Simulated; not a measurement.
Run this with the program, Python API and show what comes out.

Script `ksr3_paw_lapw.py`:
```python
# -*- coding: utf-8 -*-
import dft as az
import numpy as np
from tabulate import tabulate

XC = "PBEsol"
K_DENSITY = 3.1
OCCUPATIONS = "cold"


def count_gap(report):
    # lowest empty less highest filled band, counting bands; zero where they overlap
    return max(report.get("gap_by_band_count_ev") or 0.0, 0.0)

ksr3 = (
    az.Lattice.of([0.0, 4.895331, 4.895331], [4.895331, 0.0, 4.895331], [4.895331, 4.895331, 0.0])
    .atom("K", [0.0, 0.0, 0.0])
    .atom("Sr", [0.25, 0.25, 0.25])
    .atom("Sr", [0.75, 0.75, 0.75])
    .atom("Sr", [0.5, 0.5, 0.5])
)

model = (
    ksr3.calculation()
    .functional(XC)
    .kpoints(density=K_DENSITY)
    .occupations(OCCUPATIONS, width=100 * az.meV)
    .stress()
    .forces()
    .band_table()
)
variants = {
    "PAW": model.pseudopotentials("paw"),
    "LAPW": model.pseudopotentials("all_electron", lapw=True),
}
rows = []
for label, variant in variants.items():
    report = variant.run(threads=1).report
    levels = np.array(report["eigenvalues_ev"][0]) - report["fermi_energy_ev"]
    print(label, "levels at the first k-point near E_F:", np.round(levels[np.abs(levels) < 5], 3))
    rows.append((label, report["n_electrons"], np.trace(report["stress_gpa"]) / 3, count_gap(report)))
print(tabulate(rows, headers=["treatment", "electrons in bands", "P GPa", "gap by band count eV"], floatfmt=".4f", tablefmt="pipe"))
```

```console
$ python ksr3_paw_lapw.py
DeckWarning: basis.ecutwfc = 420 eV, auto-derived from the records' recommended cutoffs: set by K (normal level)
PAW levels at the first k-point near E_F: [-3.437  0.089  0.089  0.337  0.337  0.337  0.497  0.497]
LAPW levels at the first k-point near E_F: [-3.437  0.089  0.089  0.337  0.337  0.337  0.497  0.497  0.497  2.472
  2.597]
| treatment   |   electrons in bands |   P GPa |   gap by band count eV |
|:------------|---------------------:|--------:|-----------------------:|
| PAW         |              39.0000 | -0.6163 |                 0.0000 |
| LAPW        |              69.0000 | -0.6166 |                 0.0000 |
```
(Warnings from the package without file and line.)

PAW gives -0.616 GPa and LAPW -0.617 GPa, 0.000 GPa apart. They took 2.3 and 7.5 s of processor time.

The computed bands are complete only to about 0.5 eV above the Fermi level. The mesh is modest for a metal, so energies can be off by several to tens of meV an atom and pressures by half a GPa or more; differences at equal mesh fare better. A gap by band count of zero or less means overlapping bands, a metal, and at an odd count of electrons it is no gap at all. This cell is a computed structure, which may not be the phase found in nature. Gaps and levels are Kohn-Sham values on a finite set of k-points, without spin-orbit coupling. Pressure is positive in compression; the treatments may keep other shells as core, so totals and counts of electrons can differ. Timing: 10 s on 1 thread of Arm Neoverse V2, on a shared host, peak memory 0.49 GiB.
